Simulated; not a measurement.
# interstitial Cu in MgO: molecular dynamics

Aim: see whether the interstitial stays in its void or moves on. The start is relaxed first. Runs: 180 steps of 1.5 fs at constant energy, with velocities drawn for 1800 K; 300 steps of 1 fs at constant energy, with velocities drawn for 1260 K. The host cell (Fm-3m) has 16 atoms, cell charge +1; the extra atom is the last.

All numbers below are computed with an electronic-structure code (DFT PBE, plane waves, PAW, scalar-relativistic, no spin polarisation).

**1. The system as given**

The cell holds 17 atoms (CuMg8O8): a = 5.681 Å, b = 5.681 Å, c = 5.681 Å, α = 60.00°, β = 60.00°, γ = 60.00°.

The coordinates stand in the first input below.

**2. Preparing the start**

input.yaml

```yaml
crystal:
  lattice:
    - [0.0, 4.017, 4.017]
    - [4.017, 0.0, 4.017]
    - [4.017, 4.017, 0.0]
  atoms:
    - { symbol: Mg, position: [0.0, 0.0, 0.0] }
    - { symbol: O, position: [0.25, 0.25, 0.25] }
    - { symbol: Mg, position: [0.0, 0.0, 0.5] }
    - { symbol: O, position: [0.25, 0.25, 0.75] }
    - { symbol: Mg, position: [0.0, 0.5, 0.0] }
    - { symbol: O, position: [0.25, 0.75, 0.25] }
    - { symbol: Mg, position: [0.0, 0.5, 0.5] }
    - { symbol: O, position: [0.25, 0.75, 0.75] }
    - { symbol: Mg, position: [0.5, 0.0, 0.0] }
    - { symbol: O, position: [0.75, 0.25, 0.25] }
    - { symbol: Mg, position: [0.5, 0.0, 0.5] }
    - { symbol: O, position: [0.75, 0.25, 0.75] }
    - { symbol: Mg, position: [0.5, 0.5, 0.0] }
    - { symbol: O, position: [0.75, 0.75, 0.25] }
    - { symbol: Mg, position: [0.5, 0.5, 0.5] }
    - { symbol: O, position: [0.75, 0.75, 0.75] }
    - { symbol: Cu, position: [0.606395, 0.6194368, 0.1325915] }
total_charge: 1
basis:
  ecutwfc: 420.0
kpoints:
  mp_grid: { grid: [2, 2, 2] }
hamiltonian:
  xc: pbe
  pseudopotentials: { kind: paw, paw: { folder: soft_1 } }
scf:
  occupations: { method: fermi_dirac, width: 0.05 }
  lower_state_search: "off"
relax:
  f_tol: 0.08
  max_steps: 25
  adjacent_minimum: "off"
output:
  write_density: true
  write_potential: true
  elf: true
  volumetric_format: npy
```

The run is started by

```bash
$ dft run input.yaml --threads 1 --pin off --max-ram 3072MiB --backend cpu --events-out ev --progress --plain --runs-dir out
```

The program printed, cut to the lines that bear on the results:

```text
Warning: RAYON_NUM_THREADS=1 ignored (pool sized by the plan → 1); use --threads N
[...]
Pseudopotentials: kind: paw
Pseudopotential: Mg, paw, valence charge 10, recommended cutoff 420 eV (normal), <dir>
Pseudopotential: O, paw, valence charge 6, recommended cutoff 420 eV (normal), <dir>
Pseudopotential: Cu, paw, valence charge 19, recommended cutoff 420 eV (normal), <dir>
Functional definition: PBE
[...]
Crystal: 17 atoms, lattice volume = 129.639 Å³
Basis set: ecut = 420 eV, 2637 PW (Γ), exchange–correlation on 80×80×80 points (8 copies of the dense FFT grid, shifted against one another)
Bands: 90, of which v1, the nominal top of the filled ones, is band 73 counted from 1 (72 counted from 0)
Symmetry: 1 space group operations
[...]
relax step   1: F+E_penalty+E_count = -26570.56873878 eV  Δ(F+E_penalty+E_count) = +0.000e0 eV  max|allowed force component| = 9.695e0 eV/Å  Δτ_max = 0.0000 Å  (9 SCF iters, dr2 threshold 1.00e-4 eV, accepted)
[...]
relax step   3: F+E_penalty+E_count = -26577.35560877 eV  Δ(F+E_penalty+E_count) = -1.873e0 eV  max|allowed force component| = 1.459e0 eV/Å  Δτ_max = 0.2000 Å  (7 SCF iters, dr2 threshold 1.00e-4 eV, accepted)
[...]
relax step   4: F+E_penalty+E_count = -26577.55432221 eV  Δ(F+E_penalty+E_count) = -1.987e-1 eV  max|allowed force component| = 3.164e-1 eV/Å  Δτ_max = 0.0442 Å  (6 SCF iters, dr2 threshold 1.00e-4 eV, accepted)
[...]
SCF iter   8: F=—  HF=-26577.575092 eV  |F-HF|=—  |Δ(HF+E_count)|=   1.16e-7  Δρ=1.04e-5  dr2=1.06e-7  ethr=6.85e-11  ⟨swp⟩=8.4  Hψ=4463  notcnv=0
```

**3. The output, continued: start relaxed**

Output, continued:

```text
SCF iter   9: F=-26577.575092 eV  HF=-26577.575092 eV  |F-HF|=7.08e-9  |Δ(HF+E_count)|=   2.41e-8  Δρ=3.70e-6  dr2=1.15e-8  ethr=6.85e-11  ⟨swp⟩=8.0  Hψ=4032  notcnv=0
SCF 5 converged in 9 iterations: F = -26577.575092 eV  dr2 = 1.15e-8
relax step   5: F+E_penalty+E_count = -26577.57509174 eV  Δ(F+E_penalty+E_count) = -2.077e-2 eV  max|allowed force component| = 1.114e-2 eV/Å  Δτ_max = 0.0711 Å  (9 SCF iters, accepted)
NSCF: frozen V_eff on 8 k-points
the band table was solved once a step of the walk had ended and its energy, with any forces and stress, was formed, with the checks that follow a solve (3233 applications of the Hamiltonian). They found nothing against the state; the energy, forces and stress were not computed again (output.eigenvalues in the input reference)
SCF converged after 9 iterations
Free energy (F): -26577.575092 eV
Harris-Foulkes:  -26577.575092 eV  (|F-HF|=7.08e-9)
Internal energy: -26577.575092 eV  (E = F + TS)
E sigma→0 (E₀):  -26577.575092 eV
Fermi energy:    15.322373 eV
--- Per-component energies (eV) ---
  E_band       = -2312.861217
  E_kinetic    = 2259.777945
  E_local      = -18169.174724  (includes V_loc(G=0)·N_el)
  E_nonlocal   = 2892.096207
  E_hartree    = 6637.090796
  E_xc         = -882.896441
  E_vxc        = -1133.197752  (∫ρ·V_xc dr)
  E_paw        = -5530.419472  (= ΣΔE_a)
  E_vpaw       = -1436.548916  (= ΣTr[D̂ρ^β])
  E_aug_tail   = 0.004795  (compensation charges beyond the density's cutoff)
  E_ewald      = -13784.054198
  E_smearing   = -0.000000  (= −TS)
  E_closure    = -0.000000  (closes the sum)
  E_deformation_potential = 23.102202  (in the stress; not in F)
  Σ components = -26577.575092   (vs F -26577.575092, Δ=0.00e0)
--- Forces (eV/Å), atoms counted from 1 ---
  atom   1  Mg    -0.00032851     0.00066743     0.00059341
  atom   2  O     -0.00457214    -0.00479971     0.00424633
  atom   3  Mg    -0.00111136    -0.00007983     0.00031466
  atom   4  O      0.00415742     0.00384444     0.00351867
  atom   5  Mg     0.00058533    -0.00071839     0.00027070
  atom   6  O     -0.00868588     0.00741458     0.00475502
  atom   7  Mg    -0.00110707     0.00094626     0.00001012
  atom   8  O     -0.00571035     0.00569682    -0.00599449
  atom   9  Mg    -0.00197459     0.00144976     0.00006303
  atom  10  O      0.00859206    -0.00939472     0.00513264
  atom  11  Mg     0.00133228    -0.00153219    -0.00133706
  atom  12  O      0.00710414    -0.00704998    -0.00713100
  atom  13  Mg     0.00513642     0.00513230     0.00374735
  atom  14  O     -0.00948245    -0.01027701    -0.01104890
  atom  15  Mg    -0.00386301    -0.00320861     0.00208483
  atom  16  O      0.00894988     0.00794550    -0.01038311
  atom  17  Cu     0.00099795     0.00395382     0.01114333
  max |Σ_I F_I| component: 2.01e-5 eV/Å
--- Band table (eV; the first three rows and the last of 8) ---
  k-point 0: bands = ["-98.1907", "-60.7078", "-60.6816", "-60.6797", "-60.6781", "-59.5272", "-59.5167", "-59.5146", "-59.5125", "-55.6744", "-55.6726", "-55.6711", "-27.7595", "-27.5753", "-27.5742", "-27.5732", "-27.4334", "-27.4333", "-27.4167", "-27.4163", "-27.4161", "-27.3541", "-27.3535", "-27.3527", "-26.3831", "-26.3399", "-26.3395", "-26.3390", "-26.3138", "-26.3136", "-26.2762", "-26.2749", "-26.2740", "-26.2477", "-26.2463", "-26.2446", "-6.7152", "-5.0921", "-5.0902", "-5.0880", "-4.9631", "-4.5823", "-4.5821", "-4.5820", "5.7368", "6.1790", "6.1790", "6.1791", "6.4112", "6.6463", "6.6464", "8.9750", "8.9762", "8.9783", "9.7107", "9.7130", "9.7159", "9.8854", "9.8863", "9.8870", "9.9459", "9.9461", "10.8147", "10.8165", "10.8179", "10.8227", "10.8228", "10.8230", "12.2249", "12.2253", "13.3261", "13.3279", "13.3288", "17.2508", "19.1558", "20.2603", "20.2607", "20.2618", "21.1772", "21.2342", "21.2344", "22.4237", "22.4325", "22.4402", "25.6911", "25.9441", "25.9475", "25.9501", "25.9506", "25.9517"]
  k-point 1: bands = ["-98.1905", "-60.7111", "-60.6811", "-60.6782", "-60.6768", "-59.5247", "-59.5167", "-59.5167", "-59.5130", "-55.6744", "-55.6726", "-55.6711", "-27.7467", "-27.5814", "-27.5721", "-27.5703", "-27.4298", "-27.4297", "-27.4199", "-27.4147", "-27.4144", "-27.3602", "-27.3591", "-27.3529", "-26.3629", "-26.3301", "-26.3279", "-26.3179", "-26.3016", "-26.3015", "-26.2983", "-26.2949", "-26.2923", "-26.2757", "-26.2509", "-26.2485", "-6.0350", "-5.8461", "-5.0816", "-5.0782", "-4.9583", "-4.7099", "-4.6202", "-4.6199", "6.6394", "6.7274", "6.9446", "6.9459", "7.0753", "7.0762", "7.7674", "8.3459", "8.6092", "8.8308", "8.8342", "9.0152", "9.0178", "9.1398", "9.1973", "9.2006", "9.9399", "9.9412", "10.0325", "10.3810", "10.3838", "10.6404", "10.7533", "10.7552", "12.3618", "12.3619", "12.4412", "13.2089", "13.2112", "19.1179", "19.6453", "20.8443", "21.8268", "21.8328", "22.2301", "22.2339", "22.2829", "23.6515", "23.6516", "23.7617", "24.3906", "24.6368", "24.6385", "25.4019", "25.5488", "26.2484"]
  k-point 2: bands = ["-98.1905", "-60.7109", "-60.6816", "-60.6791", "-60.6756", "-59.5240", "-59.5192", "-59.5154", "-59.5126", "-55.6744", "-55.6726", "-55.6711", "-27.7468", "-27.5802", "-27.5725", "-27.5709", "-27.4301", "-27.4297", "-27.4203", "-27.4142", "-27.4140", "-27.3601", "-27.3590", "-27.3534", "-26.3621", "-26.3292", "-26.3270", "-26.3172", "-26.3041", "-26.3039", "-26.2974", "-26.2948", "-26.2944", "-26.2748", "-26.2500", "-26.2477", "-6.0344", "-5.8470", "-5.0806", "-5.0774", "-4.9596", "-4.7100", "-4.6202", "-4.6200", "6.6400", "6.7285", "6.9435", "6.9450", "7.0752", "7.0766", "7.7667", "8.3451", "8.6076", "8.8303", "8.8329", "9.0157", "9.0183", "9.1395", "9.1993", "9.2023", "9.9414", "9.9426", "10.0335", "10.3804", "10.3826", "10.6399", "10.7537", "10.7558", "12.3615", "12.3619", "12.4425", "13.2071", "13.2094", "19.1185", "19.6464", "20.8436", "21.8254", "21.8298", "22.2332", "22.2373", "22.2843", "23.6461", "23.6462", "23.7631", "24.3907", "24.6366", "24.6382", "25.4042", "25.5432", "26.2505"]
  k-point 7: bands = ["-98.1905", "-60.7112", "-60.6801", "-60.6783", "-60.6776", "-59.5251", "-59.5167", "-59.5149", "-59.5144", "-55.6744", "-55.6725", "-55.6711", "-27.7465", "-27.5821", "-27.5715", "-27.5703", "-27.4297", "-27.4296", "-27.4197", "-27.4150", "-27.4147", "-27.3601", "-27.3594", "-27.3525", "-26.3634", "-26.3303", "-26.3288", "-26.3183", "-26.3000", "-26.2998", "-26.2982", "-26.2961", "-26.2906", "-26.2763", "-26.2511", "-26.2496", "-6.0354", "-5.8456", "-5.0816", "-5.0794", "-4.9574", "-4.7097", "-4.6202", "-4.6200", "6.6390", "6.7266", "6.9456", "6.9463", "7.0754", "7.0759", "7.7681", "8.3465", "8.6103", "8.8319", "8.8343", "9.0153", "9.0170", "9.1400", "9.1966", "9.1986", "9.9391", "9.9400", "10.0318", "10.3821", "10.3839", "10.6406", "10.7533", "10.7545", "12.3619", "12.3620", "12.4402", "13.2105", "13.2120", "19.1175", "19.6445", "20.8448", "21.8292", "21.8334", "22.2285", "22.2309", "22.2820", "23.6552", "23.6554", "23.7606", "24.3904", "24.6372", "24.6384", "25.4001", "25.5528", "26.2477"]
--- Relaxed structure (5 steps of the walk, 5 accepted, 0 SCFs on fresh bases) ---
  F+E_penalty+E_count = -26577.57509174 eV   max|allowed force component| = 1.114e-2 eV/Å
  atoms:
    - { symbol: Mg, position: [-0.001119488906119208, -0.00036701603118193037, 0.000621380201414439] }
    - { symbol: O, position: [0.24686636951266222, 0.24762360384825194, 0.2566646037622832] }
    - { symbol: Mg, position: [-0.001114531708820187, -0.000351775915122631, 0.5003913702988751] }
    - { symbol: O, position: [0.2468922304986825, 0.24764258022425847, 0.7483617212064975] }
    - { symbol: Mg, position: [0.04773337762549043, 0.4834494667459235, -0.01582459997119748] }
    - { symbol: O, position: [0.2247064212355454, 0.7578834659190472, 0.25848851073628487] }
    - { symbol: Mg, position: [-0.0011163627878695848, 0.49996140003991557, 0.5003323425487234] }
    - { symbol: O, position: [0.24681295180536383, 0.7560164199025028, 0.7483323352970584] }
    - { symbol: Mg, position: [0.4826472486284341, 0.04861400284115336, -0.015858286595992976] }
    - { symbol: O, position: [0.7571201847247674, 0.22555376313999298, 0.258435960476057] }
    - { symbol: Mg, position: [0.4992546074676402, -0.00037987918339849047, 0.5003208790915217] }
    - { symbol: O, position: [0.7553035731315121, 0.24754505938892596, 0.7483160059832354] }
    - { symbol: Mg, position: [0.48250159394567094, 0.4832258561289807, -0.016130025092956524] }
    - { symbol: O, position: [0.7568990743109978, 0.7576112036228206, 0.2583017741809691] }
    - { symbol: Mg, position: [0.4825748479574304, 0.4833240157619963, 0.5496708330594209] }
    - { symbol: O, position: [0.7569742279324219, 0.7576752544921208, 0.7265255677938501] }
    - { symbol: Cu, position: [0.6234586746261899, 0.6244093790738132, 0.1256411270239548] }
```

Run time: 38 s. Hardware: 1 thread of Arm Neoverse V2, shared host; peak memory 0.43 GiB.

Step by step:

```csv
step,energy from step 1 (eV/cell),largest force component (eV/Å)
1,0.0000,9.6953
2,-4.9141,4.9158
3,-6.7869,1.4592
4,-6.9856,0.3164
5,-7.0064,0.0111
```

Step 1 is the start.

The largest move, 0.23 Å, is shared by several atoms, Mg13 among them.

**4. Run 1**

180 steps of 1.5 fs at constant energy, with velocities drawn for 1800 K, from the relaxed start.

input.yaml

```yaml
crystal:
  lattice:
    - [0.0, 4.017, 4.017]
    - [4.017, 0.0, 4.017]
    - [4.017, 4.017, 0.0]
  atoms:
    - { symbol: Mg, position: [-0.00111949, -0.00036702, 0.00062138] }
    - { symbol: O, position: [0.24686637, 0.2476236, 0.2566646] }
    - { symbol: Mg, position: [-0.00111453, -0.00035178, 0.50039137] }
    - { symbol: O, position: [0.24689223, 0.24764258, 0.74836172] }
    - { symbol: Mg, position: [0.04773338, 0.48344947, -0.0158246] }
    - { symbol: O, position: [0.22470642, 0.75788347, 0.25848851] }
    - { symbol: Mg, position: [-0.00111636, 0.4999614, 0.50033234] }
    - { symbol: O, position: [0.24681295, 0.75601642, 0.74833234] }
    - { symbol: Mg, position: [0.48264725, 0.048614, -0.01585829] }
    - { symbol: O, position: [0.75712018, 0.22555376, 0.25843596] }
    - { symbol: Mg, position: [0.49925461, -0.00037988, 0.50032088] }
    - { symbol: O, position: [0.75530357, 0.24754506, 0.74831601] }
    - { symbol: Mg, position: [0.48250159, 0.48322586, -0.01613003] }
    - { symbol: O, position: [0.75689907, 0.7576112, 0.25830177] }
    - { symbol: Mg, position: [0.48257485, 0.48332402, 0.54967083] }
    - { symbol: O, position: [0.75697423, 0.75767525, 0.72652557] }
    - { symbol: Cu, position: [0.62345867, 0.62440938, 0.12564113] }
total_charge: 1
basis:
  ecutwfc: 420.0
kpoints:
  mp_grid: { grid: [2, 2, 2] }
hamiltonian:
  xc: pbe
  pseudopotentials: { kind: paw, paw: { folder: soft_1 } }
scf:
  occupations: { method: fermi_dirac, width: 0.05 }
  lower_state_search: "off"
md:
  timestep: 1.5
  n_steps: 180
  ensemble: nve
  temperature: 1800.0
  initial_velocities: maxwell_boltzmann
  seed: 309150
```

The run is started by

```bash
$ dft run input.yaml --threads 1 --pin off --max-ram 3072MiB --backend cpu --events-out ev --progress --plain --runs-dir out
```

The program printed, cut to the lines that bear on the results:

```text
Warning: md: disabling space-group detection — thermal motion breaks the input geometry's symmetry, so no spatial operation reduces the k-mesh or symmetrises the density; time reversal is kept, so that k and −k are solved as one point where they differ and the mesh holds both, and exact [...]
Warning: RAYON_NUM_THREADS=1 ignored (pool sized by the plan → 1); use --threads N
[...]
[... 3 set-up lines as earlier in the session ...]
[...]
md step     8: t =    12.00 fs  T =   502.1 K  F+E_penalty+E_count = -26574.86895383 eV  E_kin = 1.038358 eV  conserved = -26573.83059620 eV  (4 SCF iters)
[...]
md step    12: t =    18.00 fs  T =   828.9 K  F+E_penalty+E_count = -26575.55814394 eV  E_kin = 1.714215 eV  conserved = -26573.84392933 eV  (3 SCF iters)
[...]
md step    15: t =    22.50 fs  T =  1015.9 K  F+E_penalty+E_count = -26575.94729546 eV  E_kin = 2.100970 eV  conserved = -26573.84632581 eV  (5 SCF iters)
md step    16: t =    24.00 fs  T =   994.4 K  F+E_penalty+E_count = -26575.90167383 eV  E_kin = 2.056616 eV  conserved = -26573.84505813 eV  (5 SCF iters)
```

**5. More of the same log: dynamics from the start**

Output, continued, cut to the lines that bear on the results:

```text
md step    17: t =    25.50 fs  T =   939.2 K  F+E_penalty+E_count = -26575.78558425 eV  E_kin = 1.942355 eV  conserved = -26573.84322880 eV  (4 SCF iters)
[...]
md step    31: t =    46.50 fs  T =   858.7 K  F+E_penalty+E_count = -26575.61838106 eV  E_kin = 1.775964 eV  conserved = -26573.84241739 eV  (4 SCF iters)
[...]
  atom   4  O     -0.44493883     1.26121492    -2.02920579
  atom   5  Mg     1.91561282     1.66082831    -1.05931784
  atom   6  O     -2.29265362     0.02715727     0.58856097
  atom   7  Mg     0.15035475    -0.53019598    -0.96733462
  atom   8  O      0.75831788    -1.75907295    -0.56097624
[...]
--- MD trajectory: 180 steps, t = 0.0 → 270.0 fs ---
  final state: T = 921.3 K   F+E_penalty+E_count = -26575.74584567 eV   E_kin = 1.905443 eV
  conserved energy: peak-to-peak 2.191e-2 eV (1.289e-3 eV/atom) over 270.0 fs
```

Run time: 11 min. Hardware: 1 thread of Arm Neoverse V2, shared host; peak memory 0.47 GiB.

**6. What the atoms did**

The trajectory, every 7 steps (energies from step 0); msd is the mean square displacement from the start, the centre of mass held:

```csv
time (fs),T (K),potential energy change (meV/atom),total energy change (meV/atom),msd Cu (Å²),msd O (Å²),msd Mg (Å²)
0.0,1800,0.0,0.00,0.000,0.000,0.000
10.5,571,150.8,1.29,0.009,0.021,0.011
21.0,995,98.3,0.33,0.020,0.031,0.018
31.5,655,140.2,0.90,0.028,0.032,0.030
42.0,827,119.0,0.58,0.030,0.018,0.036
52.5,852,116.2,0.94,0.037,0.016,0.024
63.0,1258,66.3,0.32,0.043,0.012,0.017
73.5,692,135.8,0.93,0.045,0.015,0.026
84.0,866,114.2,0.53,0.031,0.020,0.029
94.5,681,137.0,0.88,0.015,0.026,0.024
105.0,1154,79.2,0.53,0.005,0.014,0.016
115.5,996,98.5,0.75,0.003,0.011,0.016
126.0,951,103.9,0.66,0.004,0.013,0.021
136.5,777,125.3,0.77,0.009,0.026,0.022
147.0,898,110.4,0.64,0.020,0.031,0.018
157.5,900,110.2,0.72,0.038,0.020,0.020
168.0,932,106.2,0.70,0.051,0.018,0.018
178.5,920,107.7,0.62,0.057,0.032,0.014
189.0,774,125.6,0.80,0.057,0.032,0.023
199.5,837,117.7,0.54,0.058,0.015,0.033
210.0,842,117.2,0.67,0.056,0.010,0.028
220.5,959,103.0,0.72,0.042,0.014,0.017
231.0,1004,97.4,0.57,0.024,0.018,0.015
241.5,924,107.3,0.69,0.016,0.019,0.018
252.0,805,121.7,0.68,0.020,0.019,0.022
262.5,899,110.3,0.65,0.015,0.018,0.022
270.0,921,107.6,0.71,0.009,0.020,0.019
```

time (fs), T (K) and a bar:
```
      0.0       1800 ##############################
     12.0        502 
     24.0        994 ###########
     34.5        624 ###
     46.5        859 ########
     58.5       1205 ################
     70.5        756 ######
     82.5        881 #########
     94.5        681 ####
    105.0       1154 ###############
    117.0        962 ###########
    129.0        941 ##########
    141.0        741 ######
    153.0        973 ###########
    165.0        882 #########
    175.5        993 ###########
    187.5        740 #####
    199.5        837 ########
    211.5        950 ##########
    223.5        860 ########
    235.5       1055 #############
    246.0        825 #######
    258.0        835 ########
    270.0        921 ##########
```

Maxima of the velocity power spectrum (cm⁻¹, relative height; resolution about 250 cm⁻¹): 280 (50), 560 (100).

[end of part 1 of 2]
